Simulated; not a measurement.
# MgMeI (CH3IMg): one molecule under many settings

Aim: run MgMeI (CH3IMg) under a spread of inputs, and see what each costs and gives.

Program: an electronic-structure code, Gaussian basis. Level of theory: the settings change from run to run. These are calculated values, not measurements.

## 1. The relaxed structure

The geometry comes from an earlier relaxation with PBE-D4 in a triple-zeta def2 set; it is a stationary point. I takes a core potential in def2 sets; no spin-orbit term is included.

6 atoms, charge 0, spin multiplicity 1.

Atoms are counted from 1 here; the program's logs count them from 0.

Bond lengths: Mg1–C2 2.081 Å, Mg1–I6 2.571 Å, C2–H3 1.100 Å, C2–H4 1.100 Å, C2–H5 1.100 Å. Angles: C2–Mg1–I6 179.5°, Mg1–C2–H3 111.2°, Mg1–C2–H4 111.0°, Mg1–C2–H5 111.1°, H3–C2–H4 107.8°, H3–C2–H5 107.8°, H4–C2–H5 107.8°.

## 2. wB97X-V/def2-SVP

Options: finite nuclei.

in.yaml

```yaml
crystal:
  periodic: [false, false, false]
  atoms:
    - {symbol: Mg, position_ang: [-0.009711, 0.007797, -1.156506]}
    - {symbol: C, position_ang: [0.002046, -0.001105, 0.924441]}
    - {symbol: H, position_ang: [-0.445925, 0.918579, 1.328934]}
    - {symbol: H, position_ang: [1.029165, -0.073885, 1.311803]}
    - {symbol: H, position_ang: [-0.567965, -0.855174, 1.319226]}
    - {symbol: I, position_ang: [-0.007610, 0.003798, -3.727898]}
basis:
  gaussian: {orbitals: def2-SVP, nuclear_model: gaussian}
hamiltonian: {xc: {name: wB97X-V}}
output: {forces: true}
```

The run is started by

```bash
$ dft run in.yaml --threads 4 --pin off --events-out ev --progress --plain --max-ram 3916MiB
```

Standard output:

```text
Functional definition: wB97X-V
  name "wB97X-V"
  cite "Mardirossian & Head-Gordon, Phys. Chem. Chem. Phys. 16, 9904 (2014) doi:10.1039/C3CP54374A"
  cite "Becke, J. Chem. Phys. 107, 8554 (1997) doi:10.1063/1.475007"
  cite "Vydrov & Van Voorhis, J. Chem. Phys. 133, 244103 (2010) doi:10.1063/1.3521275"
  parameter omega = 0.3/bohr
  parameter cx = 0.167
  parameter cx1 = 0.603
  parameter cx2 = 1.194
  parameter css0 = 0.556
  parameter css1 = -0.257
  parameter cos0 = 1.219
  parameter cos1 = -1.850
  parameter b = 6.0
  parameter c = 0.01
  exchange = spin_sum(e_x_unif_sr(omega)*poly(b97_u_x, 1 - cx, cx1, cx2)) + cx*exact_x_sr(omega) + exact_x_lr(omega)
  correlation = spin_sum(e_c_pw_same_spin*poly(b97_u_same, css0, css1))
      + integral(e_c_pw_opposite_spin*poly(b97_u_opposite, cos0, cos1)) + vv10(b, c)
782 factors; integrals over basis functions are off by at most 1.1e-3 eV
238 factors; integrals over basis functions are off by at most 3.0e-5 eV
mean field evaluation 1: about -14625.7500 eV, gradient 3.2e1 eV
mean field evaluation 2: about -14626.9908 eV, gradient 2.5e1 eV
mean field evaluation 4: about -14628.6097 eV, gradient 7.0e-1 eV
mean field evaluation 8: about -14628.6927 eV, gradient 3.8e-2 eV
mean field evaluation 16: about -14628.6928 eV, gradient 2.6e-5 eV
mean field -14628.69276450 eV, -537.5945434111 hartree, gradient 2.6e-5 eV, S^2 0.000000; 0 other end points of the search recorded, 0 dependent functions left out
the calculation of the forces begins
reference -14628.69276257 eV, -537.5945433403 hartree; 23, 23 occupied and 50, 50 virtual orbitals, 782 factors
Total energy: -14628.69276257 eV, -537.5945433403 hartree
Atom 0 at    -0.009711     0.007797    -1.156506 Å, force     0.004689    -0.004311    -0.058637 eV/Å
Atom 1 at     0.002046    -0.001105     0.924441 Å, force    -0.002971     0.003368    -0.282274 eV/Å
Atom 2 at    -0.445925     0.918579     1.328934 Å, force    -0.045372     0.093514     0.098531 eV/Å
Atom 3 at     1.029165    -0.073885     1.311803 Å, force     0.103628    -0.007823     0.099228 eV/Å
Atom 4 at    -0.567965    -0.855174     1.319226 Å, force    -0.057382    -0.087132     0.099308 eV/Å
Atom 5 at    -0.007610     0.003798    -3.727898 Å, force    -0.002593     0.002385     0.043843 eV/Å
Dipole moment:    -0.004017     0.003976     0.421209 e Å
```

It took 2.6 s on 4 threads of AMD EPYC 7B13, shared host.

Largest force 0.282 eV/Å, dipole 2.02 D.

## 3. B3LYP/def2-mTZVPP

This run has atoms shaken by 0.08 Å.

in.yaml

```yaml
crystal:
  periodic: [false, false, false]
  atoms:
    - {symbol: Mg, position_ang: [0.017875, 0.029917, -1.005454]}
    - {symbol: C, position_ang: [0.073446, 0.043248, 0.999966]}
    - {symbol: H, position_ang: [-0.292172, 0.824822, 1.284256]}
    - {symbol: H, position_ang: [0.891231, -0.107851, 1.309251]}
    - {symbol: H, position_ang: [-0.566154, -0.792429, 1.286020]}
    - {symbol: I, position_ang: [0.018181, 0.051540, -3.760349]}
basis:
  gaussian: {orbitals: def2-mTZVPP}
hamiltonian: {xc: {name: B3LYP}}
scf: {omitted_lower_state_checks: [starts]}
output: {forces: true}
```

Launched as before.

Standard output:

```text
Functional definition: B3LYP
  name "B3LYP"
  cite "Stephens, Devlin, Chabalowski & Frisch, J. Phys. Chem. 98, 11623 (1994) doi:10.1021/j100096a001"
  cite "Becke, Phys. Rev. A 38, 3098 (1988) doi:10.1103/PhysRevA.38.3098"
  cite "Lee, Yang & Parr, Phys. Rev. B 37, 785 (1988) doi:10.1103/PhysRevB.37.785"
  cite "Vosko, Wilk & Nusair, Can. J. Phys. 58, 1200 (1980) doi:10.1139/p80-159"
  parameter a0 = 0.2
  parameter ax = 0.72
  parameter ac = 0.81
  exchange = (1 - a0 - ax)*slater_x + ax*b88_x + a0*exact_x
  correlation = (1 - ac)*vwn_rpa_c + ac*lyp_c
these checks for a lower state are left out or cut short: starts
799 factors; integrals over basis functions are off by at most 1.2e-3 eV
mean field evaluation 1: about -14622.3040 eV, gradient 6.5e1 eV
mean field evaluation 2: about -14608.6785 eV, gradient 8.4e1 eV
mean field evaluation 4: about -14632.0562 eV, gradient 7.0e0 eV
mean field evaluation 8: about -14632.2972 eV, gradient 2.5e-1 eV
mean field evaluation 16: about -14632.2973 eV, gradient 4.3e-5 eV
mean field -14632.29733045 eV, -537.7270087665 hartree, gradient 4.3e-5 eV, S^2 0.000000; 0 other end points of the search recorded, 0 dependent functions left out
the calculation of the forces begins
reference -14632.29756374 eV, -537.7270173399 hartree; 23, 23 occupied and 61, 61 virtual orbitals, 799 factors
Total energy: -14632.29756374 eV, -537.7270173399 hartree
Atom 0 at     0.017875     0.029917    -1.005454 Å, force     0.085263     0.023718    -2.036630 eV/Å
Atom 1 at     0.073446     0.043248     0.999966 Å, force    -7.365501    -6.948076    -7.106743 eV/Å
Atom 2 at    -0.292172     0.824822     1.284256 Å, force    -4.204701     8.999723     3.543393 eV/Å
Atom 3 at     0.891231    -0.107851     1.309251 Å, force    11.631775    -2.034587     4.472469 eV/Å
Atom 4 at    -0.566154    -0.792429     1.286020 Å, force    -0.127492    -0.025312     0.215717 eV/Å
Atom 5 at     0.018181     0.051540    -3.760349 Å, force    -0.019344    -0.015466     0.911794 eV/Å
Dipole moment:    -0.034663    -0.019942     0.693865 e Å
Checks for a lower state left out: starts
```

Wall time 0.9 s (4 threads of AMD EPYC 7B13, shared host).

Largest force 12.627 eV/Å, dipole 3.34 D.

## 4. revPBE0/def2-SVPD

Set apart from the defaults: density fitting with def2-universal-jkfit.

in.yaml

```yaml
crystal:
  periodic: [false, false, false]
  atoms:
    - {symbol: Mg, position_ang: [-0.009711, 0.007797, -1.156506]}
    - {symbol: C, position_ang: [0.002046, -0.001105, 0.924441]}
    - {symbol: H, position_ang: [-0.445925, 0.918579, 1.328934]}
    - {symbol: H, position_ang: [1.029165, -0.073885, 1.311803]}
    - {symbol: H, position_ang: [-0.567965, -0.855174, 1.319226]}
    - {symbol: I, position_ang: [-0.007610, 0.003798, -3.727898]}
basis:
  gaussian: {orbitals: def2-SVPD, fitting: {mean_field: def2-universal-jkfit}}
hamiltonian: {xc: {name: revPBE0}}
scf: {omitted_lower_state_checks: [starts]}
output: {forces: true}
```

The command is unchanged.

Standard output:

```text
Functional definition: revPBE0
  name "revPBE0"
  cite "Zhang & Yang, Phys. Rev. Lett. 80, 890 (1998) doi:10.1103/PhysRevLett.80.890"
  cite "Adamo & Barone, J. Chem. Phys. 110, 6158 (1999) doi:10.1063/1.478522"
  cite "Perdew, Burke & Ernzerhof, Phys. Rev. Lett. 77, 3865 (1996) doi:10.1103/PhysRevLett.77.3865"
  parameter a = 0.25
  parameter kappa = 1.245
  parameter beta = 0.06672455060314922
  exchange = (1 - a)*pbe_x(kappa = kappa, mu = beta*pi^2/3) + a*exact_x
  correlation = pbe_c(beta = beta)
these checks for a lower state are left out or cut short: starts
459 factors; integrals over basis functions are off by at most 2.5e-1 eV
mean field evaluation 1: about -14624.5363 eV, gradient 4.6e1 eV
mean field evaluation 2: about -14618.7829 eV, gradient 5.9e1 eV
mean field evaluation 4: about -14630.2571 eV, gradient 2.8e0 eV
mean field evaluation 8: about -14630.2782 eV, gradient 1.2e-2 eV
mean field -14630.27823188 eV, -537.6528082629 hartree, gradient 4.1e-5 eV, S^2 0.000000; 0 other end points of the search recorded, 0 dependent functions left out
the calculation of the forces begins
reference -14630.27828922 eV, -537.6528103700 hartree; 23, 23 occupied and 77, 77 virtual orbitals, 459 factors
Total energy: -14630.27828922 eV, -537.6528103700 hartree
Atom 0 at    -0.009711     0.007797    -1.156506 Å, force     0.003615    -0.003251     0.041775 eV/Å
Atom 1 at     0.002046    -0.001105     0.924441 Å, force    -0.002276     0.002833    -0.160203 eV/Å
Atom 2 at    -0.445925     0.918579     1.328934 Å, force    -0.022312     0.046350     0.085079 eV/Å
Atom 3 at     1.029165    -0.073885     1.311803 Å, force     0.051251    -0.004233     0.086571 eV/Å
Atom 4 at    -0.567965    -0.855174     1.319226 Å, force    -0.028072    -0.043575     0.086277 eV/Å
Atom 5 at    -0.007610     0.003798    -3.727898 Å, force    -0.002206     0.001875    -0.139499 eV/Å
Dipole moment:    -0.003937     0.003895     0.412050 e Å
Checks for a lower state left out: starts
```

It took 0.7 s on 4 threads of AMD EPYC 7B13, shared host.

Largest force 0.160 eV/Å, dipole 1.98 D.

## 5. All runs side by side

```csv
level,charge,multiplicity,geometry,functions,energy (eV),time
wB97X-V/def2-SVP,0,1,relaxed,73,-14628.693,2.6 s
B3LYP/def2-mTZVPP,0,1,shaken,84,-14632.298,0.9 s
revPBE0/def2-SVPD,0,1,relaxed,100,-14630.278,0.7 s
```

## 6. Outcome

```
                                         quantity                     value
                                             runs                         3
                                         quickest  revPBE0/def2-SVPD, 0.7 s
                                          slowest   wB97X-V/def2-SVP, 2.6 s
spread of total energies, same state and geometry                    1.6 eV
                  dipole, same state and geometry            1.98 to 2.02 D
```

In words: wB97X-V/def2-SVP took 4 times as long as revPBE0/def2-SVPD. The jobs differ in tasks and options as well as level. At the PBE-D4/def2-TZVP geometry and in the same state, runs without warnings or point charges leave forces up to 0.28 eV/Å (wB97X-V/def2-SVP), against 12.6 eV/Å where the atoms were moved.
